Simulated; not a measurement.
# FeCo3: convergence and cost, part 4 of 4

This session on FeCo3 sets out to test the length of the Broyden history.

DFT PBEsol, scalar-relativistic, plane waves, PAW. Earlier steps stand in the parts before.

### Step 6. Length of the Broyden history set to 16

The input, input.yaml:

```yaml
crystal:
  lattice:
    - [2.46601, 0.0, 0.0]
    - [0.0, 2.46601, 0.0]
    - [0.0, 0.0, 7.063459]
  atoms:
    - { symbol: Fe, position: [0.0, 0.0, 0.0], spin: 2.67 }
    - { symbol: Co, position: [0.5, 0.5, 0.745404], spin: 1.82 }
    - { symbol: Co, position: [0.0, 0.0, 0.5], spin: 1.9 }
    - { symbol: Co, position: [0.5, 0.5, 0.254596], spin: 1.82 }
basis:
  ecutwfc: 420
kpoints:
  mp_grid: { grid: [16, 16, 6] }
hamiltonian:
  xc: pbesol
scf:
  occupations: { method: gaussian, width: 0.1 }
  mixing: { ndim: 16, algorithm: broyden }
  max_iter: 120
  lower_state_search: "off"
  initial_density: { chi_scale: 0, normalization: atom }
output:
  forces: true
  stress: true
  eigenvalues: true
  populations: true
magnetization:
  spin_polarized: true
```

Launch:

```sh
$ dft run input.yaml --threads 1 --pin off --max-ram 2560MiB --backend cpu --events-out ev --progress --plain --runs-dir out
```

The program printed:

```text
Warning: RAYON_NUM_THREADS=1 ignored (pool sized by the plan → 1); use --threads N
Engine: dft, x86_64-unknown-linux-gnu
Pseudopotentials: kind: paw
Pseudopotential: Fe, paw, valence charge 16, recommended cutoff 420 eV (normal), Fe.paw
Pseudopotential: Co, paw, valence charge 17, recommended cutoff 420 eV (normal), Co.paw
Functional definition: PBEsol
  exchange = pbesol_x
  correlation = pbesol_c
Crystal: 4 atoms, lattice volume = 42.954 Å³
Basis set: ecut = 420 eV, 807 PW (Γ), exchange–correlation on 36×36×96 points (8 copies of the dense FFT grid, shifted against one another)
Bands: 46, of which v1, the nominal top of the filled ones, is band 34 counted from 1 (33 counted from 0)
Symmetry: 16 space group operations
Space group: P4/mmm (ITA 123), of the structure as read, at distance tolerance 3.5e-5 Å
Magnetic group: BNS 123.339 (UNI 999), of the structure as read, at distance tolerance 3.5e-5 Å
k-points: 180 of 1536
Non-local potential: Fe, projectors of the file, l = 0: 3, l = 1: 2, l = 2: 3, l = 3: 1
Non-local potential: Co, projectors of the file, l = 0: 3, l = 1: 2, l = 2: 3, l = 3: 1
PAW form: soft (Blöchl's): semilocal exchange-correlation on the pseudo side does not see the compensation charge
PAW frozen core: Fe, regenerated for the run's functional, and the local potential with it (the file was generated under x = pbe(κ = 0.804, μ = 0.2195149727645171), c = pbe(β = 0.06672455060314922))
PAW frozen core: Co, regenerated for the run's functional, and the local potential with it (the file was generated under x = pbe(κ = 0.804, μ = 0.2195149727645171), c = pbe(β = 0.06672455060314922))
PAW one-centre angular grid: Fe, 590 points (default); XC on 64 Gauss nodes
PAW one-centre angular grid: Co, 590 points (default); XC on 64 Gauss nodes
Initial density: superposition of atomic densities (neutral atoms: chi_scale 0, normalization atom)
Starting moments: Σ|m| = 8.21 μB on 4 of 4 sites
Initial wavefunctions: pseudopotential atomic-orbital guess
Functional: x = pbesol(κ = 0.804, μ = 0.12345679012345678), c = pbesol(β = 0.046)
iter 1 solved again at ethr=2.49e-3 eV; its pass at ethr=3.10e-3 eV (dr2=1.67e0 eV) is discarded
SCF iter   1: F=—  HF=-19727.600186 eV  |F-HF|=—  |Δ(HF+E_count)|=         —  Δρ=5.47e-2 (↑3.75e-2 ↓5.47e-2)  dr2=1.67e0  dr2_m=2.36e-1  M=7.189 μB ∫|m|=7.297 μB  β_m=0.30  ethr=2.49e-3  ⟨swp⟩=1.6  Hψ=73373  notcnv=0
preconditioner: auto → Kerker (q_TF=auto, 2.938 Å⁻¹)  [metal: Δε(μ)=0.003 eV  Ē_g=9.301 eV  σ=0.100 eV  W_gap=0.02  n_scr=18 (ndim 16)  ℏωp=33.5 eV  f_vac=0.000  D(μ)=4.48/eV (n_scr^D=56)]
spin=Collinear: Kerker preconditioning applied to the charge; magnetization (m = ρ↑ − ρ↓) channel mixes plain (no charge-response kernel on spin).
SCF iter   2: F=—  HF=-19727.561230 eV  |F-HF|=—  |Δ(HF+E_count)|=   3.90e-2  Δρ=4.68e-2 (↑1.42e-2 ↓4.68e-2)  dr2=7.67e-1  dr2_m=2.24e-1  M=7.276 μB ∫|m|=7.449 μB  β_m=0.30  ethr=2.49e-3  ⟨swp⟩=2.2  Hψ=24008  notcnv=0  κ⁻¹=1.0e0(r=1)
SCF iter   3: F=—  HF=-19727.624298 eV  |F-HF|=—  |Δ(HF+E_count)|=   6.31e-2  Δρ=3.78e-2 (↑1.50e-2 ↓3.78e-2)  dr2=7.18e-1  dr2_m=1.32e-1  M=7.198 μB ∫|m|=7.434 μB  β_m=0.30  ethr=1.15e-3  ⟨swp⟩=2.0  Hψ=21950  notcnv=0  defer=1187  κ⁻¹=1.1e-1(r=2)
SCF iter   4: F=—  HF=-19727.622621 eV  |F-HF|=—  |Δ(HF+E_count)|=   1.68e-3  Δρ=1.44e-2 (↑1.22e-2 ↓1.44e-2)  dr2=5.74e-2  dr2_m=5.42e-2  M=7.218 μB ∫|m|=7.498 μB  β_m=0.30  ethr=1.07e-3  ⟨swp⟩=2.0  Hψ=18660  notcnv=0  defer=1465  κ⁻¹=1.6e-2(r=3)
SCF iter   5: F=—  HF=-19727.648112 eV  |F-HF|=—  |Δ(HF+E_count)|=   2.55e-2  Δρ=1.18e-2 (↑9.79e-3 ↓1.18e-2)  dr2=1.87e-2  dr2_m=4.00e-2  M=7.234 μB ∫|m|=7.551 μB  β_m=1.00  ethr=8.57e-5  ⟨swp⟩=1.6  Hψ=16255  notcnv=0  defer=1487  κ⁻¹=1.7e-4(r=4)
SCF iter   6: F=—  HF=-19727.676057 eV  |F-HF|=—  |Δ(HF+E_count)|=   2.79e-2  Δρ=6.74e-3 (↑5.99e-3 ↓6.74e-3)  dr2=2.73e-2  dr2_m=7.97e-3  M=7.216 μB ∫|m|=7.625 μB  β_m=0.30  ethr=2.80e-5  ⟨swp⟩=2.0  Hψ=30064  notcnv=0  defer=1497  κ⁻¹=4.4e-6(r=5)
SCF iter   7: F=—  HF=-19727.681455 eV  |F-HF|=—  |Δ(HF+E_count)|=   5.40e-3  Δρ=4.60e-3 (↑4.60e-3 ↓2.93e-3)  dr2=5.74e-3  dr2_m=3.99e-3  M=7.227 μB ∫|m|=7.647 μB  β_m=0.30  ethr=2.80e-5  ⟨swp⟩=1.0  Hψ=16658  notcnv=0  defer=1494  κ⁻¹=4.2e-6(r=6)
SCF iter   8: F=—  HF=-19727.685860 eV  |F-HF|=—  |Δ(HF+E_count)|=   4.40e-3  Δρ=3.30e-3 (↑3.30e-3 ↓2.60e-3)  dr2=1.93e-3  dr2_m=2.97e-3  M=7.236 μB ∫|m|=7.663 μB  β_m=1.00  ethr=8.56e-6  ⟨swp⟩=1.1  Hψ=15000  notcnv=0  defer=1494  κ⁻¹=1.2e-6(r=7)
SCF iter   9: F=—  HF=-19727.686119 eV  |F-HF|=—  |Δ(HF+E_count)|=   2.59e-4  Δρ=1.19e-3 (↑9.24e-4 ↓1.19e-3)  dr2=4.12e-4  dr2_m=3.37e-4  M=7.244 μB ∫|m|=7.686 μB  β_m=1.00  ethr=2.89e-6  ⟨swp⟩=2.0  Hψ=21070  notcnv=0  defer=1494  κ⁻¹=1.1e-7(r=8)
SCF iter  10: F=—  HF=-19727.688298 eV  |F-HF|=—  |Δ(HF+E_count)|=   2.18e-3  Δρ=7.98e-4 (↑3.40e-4 ↓7.98e-4)  dr2=2.12e-4  dr2_m=1.07e-4  M=7.250 μB ∫|m|=7.698 μB  β_m=1.20  ethr=6.15e-7  ⟨swp⟩=2.0  Hψ=22988  notcnv=0  defer=1494
Mixer restart at iter 10: flushing history
spin-set hold released at iteration 10 (site moments contracting): the magnetisation degrees of freedom join the quasi-Newton model from the next iteration; the mixer history was flushed
SCF iter  11: F=—  HF=-19727.689697 eV  |F-HF|=—  |Δ(HF+E_count)|=   1.40e-3  Δρ=3.61e-4 (↑1.43e-4 ↓3.61e-4)  dr2=4.20e-5  dr2_m=1.56e-5  M=7.254 μB ∫|m|=7.705 μB  β_m=1.20  ethr=3.16e-7  ⟨swp⟩=2.2  Hψ=23442  notcnv=0  defer=1494  κ⁻¹=1.0e0(r=1)
SCF iter  12: F=—  HF=-19727.690480 eV  |F-HF|=—  |Δ(HF+E_count)|=   7.83e-4  Δρ=4.72e-4 (↑1.50e-4 ↓4.72e-4)  dr2=1.37e-4  dr2_m=2.72e-5  M=7.259 μB ∫|m|=7.711 μB  β_m=1.20  ethr=6.26e-8  ⟨swp⟩=2.0  Hψ=26826  notcnv=0  defer=1494  κ⁻¹=3.0e-2(r=2)
SCF iter  13: F=—  HF=-19727.691111 eV  |F-HF|=—  |Δ(HF+E_count)|=   6.31e-4  Δρ=3.38e-4 (↑1.16e-4 ↓3.38e-4)  dr2=6.94e-5  dr2_m=1.42e-5  M=7.262 μB ∫|m|=7.717 μB  β_m=1.20  ethr=6.26e-8  ⟨swp⟩=2.0  Hψ=25846  notcnv=0  defer=1494  κ⁻¹=3.2e-3(r=3)
SCF iter  14: F=—  HF=-19727.691782 eV  |F-HF|=—  |Δ(HF+E_count)|=   6.71e-4  Δρ=1.89e-4 (↑9.59e-5 ↓1.89e-4)  dr2=2.53e-5  dr2_m=3.29e-6  M=7.270 μB ∫|m|=7.727 μB  β_m=1.20  ethr=6.26e-8  ⟨swp⟩=2.0  Hψ=26974  notcnv=0  defer=1494  κ⁻¹=2.6e-3(r=4)
SCF iter  15: F=—  HF=-19727.691853 eV  |F-HF|=—  |Δ(HF+E_count)|=   7.09e-5  Δρ=1.44e-4 (↑9.09e-5 ↓1.44e-4)  dr2=1.46e-5  dr2_m=1.73e-6  M=7.272 μB ∫|m|=7.730 μB  β_m=1.20  ethr=3.78e-8  ⟨swp⟩=2.0  Hψ=23478  notcnv=0  defer=1494  κ⁻¹=2.9e-4(r=5)
SCF iter  16: F=—  HF=-19727.691861 eV  |F-HF|=—  |Δ(HF+E_count)|=   8.42e-6  Δρ=4.15e-5 (↑3.03e-5 ↓4.15e-5)  dr2=1.25e-6  dr2_m=3.57e-8  M=7.275 μB ∫|m|=7.735 μB  β_m=1.20  ethr=2.19e-8  ⟨swp⟩=2.0  Hψ=26817  notcnv=0  defer=1494  κ⁻¹=5.4e-5(r=6)
SCF iter  17: F=—  HF=-19727.691857 eV  |F-HF|=—  |Δ(HF+E_count)|=   4.56e-6  Δρ=2.62e-5 (↑1.83e-5 ↓2.62e-5)  dr2=5.91e-7  dr2_m=8.52e-8  M=7.273 μB ∫|m|=7.733 μB  β_m=1.20  ethr=1.86e-9  ⟨swp⟩=2.0  Hψ=27077  notcnv=0  defer=1494  κ⁻¹=5.0e-5(r=7)
SCF iter  18: F=—  HF=-19727.691859 eV  |F-HF|=—  |Δ(HF+E_count)|=   2.39e-6  Δρ=2.88e-5 (↑1.20e-5 ↓2.88e-5)  dr2=6.61e-7  dr2_m=7.15e-8  M=7.274 μB ∫|m|=7.733 μB  β_m=1.20  ethr=8.82e-10  ⟨swp⟩=1.9  Hψ=17142  notcnv=0  defer=1494  κ⁻¹=1.3e-5(r=8)
iter 19 met the thresholds in force, and the SCF goes on: an eigenvalue changes by 1.95 meV, over its tolerance of 0.50 meV (output.eigenvalues, Limitations)
SCF iter  19: F=-19727.691864 eV  HF=-19727.691864 eV  |F-HF|=3.58e-8  |Δ(HF+E_count)|=   4.87e-6  Δρ=1.08e-5 (↑5.47e-6 ↓1.08e-5)  dr2=9.52e-8  dr2_m=7.13e-9  M=7.275 μB ∫|m|=7.734 μB  β_m=1.20  ethr=1.49e-10  ⟨swp⟩=7.1  Hψ=75456  notcnv=0  κ⁻¹=2.5e-6(r=9)
SCF iter  20: F=-19727.691864 eV  HF=-19727.691863 eV  |F-HF|=6.69e-7  |Δ(HF+E_count)|=   7.04e-7  Δρ=7.06e-6 (↑3.66e-6 ↓7.06e-6)  dr2=2.60e-8  dr2_m=6.27e-9  M=7.275 μB ∫|m|=7.735 μB  β_m=1.20  ethr=1.42e-10  ⟨swp⟩=2.0  Hψ=49400  notcnv=0  κ⁻¹=3.4e-7(r=10)
SCF iter  21: F=-19727.691864 eV  HF=-19727.691864 eV  |F-HF|=1.07e-7  |Δ(HF+E_count)|=   6.14e-7  Δρ=6.00e-6 (↑2.48e-6 ↓6.00e-6)  dr2=2.20e-8  dr2_m=3.18e-9  M=7.275 μB ∫|m|=7.734 μB  β_m=1.20  ethr=3.88e-11  ⟨swp⟩=3.2  Hψ=42323  notcnv=0  κ⁻¹=1.4e-7(r=11)
SCF iter  22: F=-19727.691864 eV  HF=-19727.691864 eV  |F-HF|=9.23e-9  |Δ(HF+E_count)|=   1.16e-7  Δρ=3.33e-6 (↑1.10e-6 ↓3.33e-6)  dr2=9.72e-9  dr2_m=6.18e-10  M=7.275 μB ∫|m|=7.734 μB  ethr=3.28e-11  ⟨swp⟩=3.0  Hψ=42020  notcnv=0
SCF 1 converged in 22 iterations: F = -19727.691864 eV  dr2 = 9.72e-9
this state was not tested for a lower state beside it, because the mixer in use, unlike msr1, does not test its closes by its own steps (another_mixer; see scf.mixing.algorithm and scf.lower_state_search)
SCF converged after 22 iterations
an eigenvalue changed by more than its tolerance at an iteration that met the thresholds in force, so the SCF went on 1 time: the last check found none over its tolerance
Magnetization: 7.2746 μB (37.1373 up, 29.8627 down)
Absolute magnetization: 7.7358 μB (∫|ρ↑−ρ↓|, with the PAW one-centre terms)
Spin contamination: 0.1023 ħ² per cell (⟨S²⟩ above its minimum at these occupations)
Per-site moments (μB) at R_I (Å): [(2.42613254956734, 1.0172291249999998), (1.6585093011563279, 1.014220151917746), (1.7252358616242058, 1.014220151917746), (1.6585093011563279, 1.014220151917746)]
Free energy (F): -19727.691864 eV
Harris-Foulkes:  -19727.691864 eV  (|F-HF|=9.23e-9)
Internal energy: -19727.670524 eV  (E = F + TS)
E sigma→0 (E₀):  -19727.681194 eV
Entropy (-TS):   -0.021340 eV (-5.335 meV/atom)
Fermi energy:    19.044733 eV
--- Per-component energies (eV) ---
  E_band       = -916.693313
  E_kinetic    = 1714.234053
  E_local      = -10485.361381  (includes V_loc(G=0)·N_el)
  E_nonlocal   = 1587.078852
  E_hartree    = 4395.958503
  E_xc         = -591.214773
  E_vxc        = -766.092469  (∫ρ·V_xc dr)
  E_paw        = -5782.807753  (= ΣΔE_a)
  E_vpaw       = -1758.468724  (= ΣTr[D̂ρ^β])
  E_aug_tail   = 0.001071  (compensation charges beyond the density's cutoff)
  E_ewald      = -10566.303556
  E_core_change = 0.744459  (= ΣΔE_core)
  E_smearing   = -0.021340  (= −TS)
  E_closure    = -0.000000  (closes the sum)
  Σ components = -19727.691864   (vs F -19727.691864, Δ=0.00e0)
--- Forces (eV/Å), atoms counted from 1 ---
  atom   1  Fe    -0.00000000     0.00000000     0.00000000
  atom   2  Co     0.00000000     0.00000000    -0.16221077
  atom   3  Co    -0.00000000    -0.00000000     0.00000000
  atom   4  Co     0.00000000     0.00000000     0.16221077
  max |Σ_I F_I| component: 2.56e-30 eV/Å
--- Stress (GPa, compression-positive) ---
       -2.505547       0.000000       0.000000
        0.000000      -2.505547       0.000000
        0.000000       0.000000      -2.881957
  P = ⅓ Tr σ = -2.6310 GPa (-26.310 kbar)
--- Band table (eV; the first three rows and the last of 360) ---
  k-point 0 ↑: bands = ["-76.8310", "-76.6776", "-76.6720", "-68.8756", "-40.3004", "-40.1223", "-40.1223", "-40.0524", "-39.9932", "-39.9829", "-39.9829", "-39.9667", "-39.9667", "-35.0830", "-34.8827", "-34.8827", "9.8599", "12.6735", "12.6957", "13.6386", "14.3317", "15.2972", "15.3067", "16.3601", "16.4133", "16.4133", "16.8042", "16.8220", "17.4023", "17.4023", "17.4759", "17.4759", "17.4837", "17.5112", "17.9107", "18.0218", "18.4378", "18.7888", "18.7888", "21.3162", "28.6540", "34.0932", "34.0932", "38.5085", "38.5346", "38.5346"]
  k-point 1 ↑: bands = ["-76.8310", "-76.6777", "-76.6719", "-68.8756", "-40.3003", "-40.1223", "-40.1223", "-40.0529", "-39.9928", "-39.9830", "-39.9830", "-39.9666", "-39.9666", "-35.0830", "-34.8827", "-34.8827", "9.9512", "11.9688", "13.2782", "13.6577", "14.3610", "15.0492", "15.5633", "16.3221", "16.4406", "16.4406", "16.8458", "17.0489", "17.1603", "17.1603", "17.4477", "17.5194", "17.7410", "17.7410", "17.8617", "18.0716", "18.4287", "18.7359", "18.7359", "20.8715", "29.2325", "34.2380", "34.2380", "36.6273", "37.3627", "37.3627"]
  k-point 2 ↑: bands = ["-76.8310", "-76.6778", "-76.6719", "-68.8756", "-40.3001", "-40.1222", "-40.1222", "-40.0537", "-39.9921", "-39.9832", "-39.9832", "-39.9664", "-39.9664", "-35.0830", "-34.8827", "-34.8827", "10.2197", "11.2779", "13.6056", "13.7079", "14.4440", "14.8259", "15.8136", "16.2118", "16.5165", "16.5165", "16.9303", "16.9303", "16.9984", "17.3428", "17.5389", "17.6855", "17.7968", "18.0377", "18.0377", "18.1386", "18.4072", "18.5885", "18.5885", "19.8500", "30.6620", "34.5599", "34.6603", "34.6603", "36.2768", "36.2768"]
  k-point 179 ↓: bands = ["-74.6947", "-74.6237", "-74.6237", "-65.9859", "-38.3052", "-38.3052", "-38.1884", "-38.1884", "-38.1545", "-38.1317", "-38.1317", "-38.0674", "-38.0666", "-32.4139", "-32.4139", "-32.2173", "15.2033", "15.2789", "15.4297", "15.6642", "15.8633", "15.8633", "16.1759", "16.1759", "18.6769", "18.6769", "18.8996", "18.8996", "19.8572", "19.8664", "20.0412", "20.4696", "20.5211", "20.5215", "20.7804", "21.6749", "24.2931", "24.2931", "24.4033", "24.4033", "29.8670", "29.9142", "30.2807", "30.4392", "31.5236", "31.5236"]
--- Löwdin populations: 4 sites ---
  site symbol       q [e]    m [muB]
     0     Fe     15.7937     2.4864
     1     Co     16.7671     1.6534
     2     Co     16.7715     1.7137
     3     Co     16.7671     1.6534
  spilling = 0.013440 (of n_electrons = 67.000000)
```

Wall time 40 s (1 thread of Intel Xeon 6975P-C (Granite Rapids), shared host); peak memory 0.74 GiB.

Read-out: -4931.9203 eV/atom at zero smearing, pressure -2.63 GPa, largest force 0.162 eV/Å and no gap on the mesh. Site moments in spheres: Fe +2.43, Co +1.66 (×2), Co +1.73 μB; cell moment 7.27 μB. The log warns that the state wasn't tested for a lower one.

### Step 7. What the length of the Broyden history changes

The mixer is switched to Broyden's for this series.

| length of the Broyden history | converged | SCF cycles | energy above the lowest (meV/atom) | CPU time |
| --- | --- | --- | --- | --- |
| 2 | yes | 31 | 0.00 | 48 s |
| 3 | yes | 23 | 0.00 | 38 s |
| 8 | yes | 22 | 0.00 | 40 s |
| 16 | yes | 22 | 0.00 | 40 s |

CPU times come from a shared host, so they are rough.

Residual dr2 (eV) at cycles 1, 3, 5 and 9:

| length of the Broyden history | 1 | 3 | 5 | 9 |
| --- | --- | --- | --- | --- |
| 2 | 1.7e+00 | 7.2e-01 | 5.9e-02 | 1.6e-03 |
| 3 | 1.7e+00 | 7.2e-01 | 1.9e-02 | 1.2e-03 |
| 8 | 1.7e+00 | 7.2e-01 | 1.9e-02 | 4.1e-04 |
| 16 | 1.7e+00 | 7.2e-01 | 1.9e-02 | 4.1e-04 |

### Step 8. Outcome

The summary covers parts 1 to 4.

```
                                    quantity             value
fewest cycles, length of the Broyden history  22 with 8 and 16
```

What this shows: Cycles by length of the Broyden history: 22 for 8 and 16, up to 31 for 2. The converged energies agree, as they must where the state is the same.
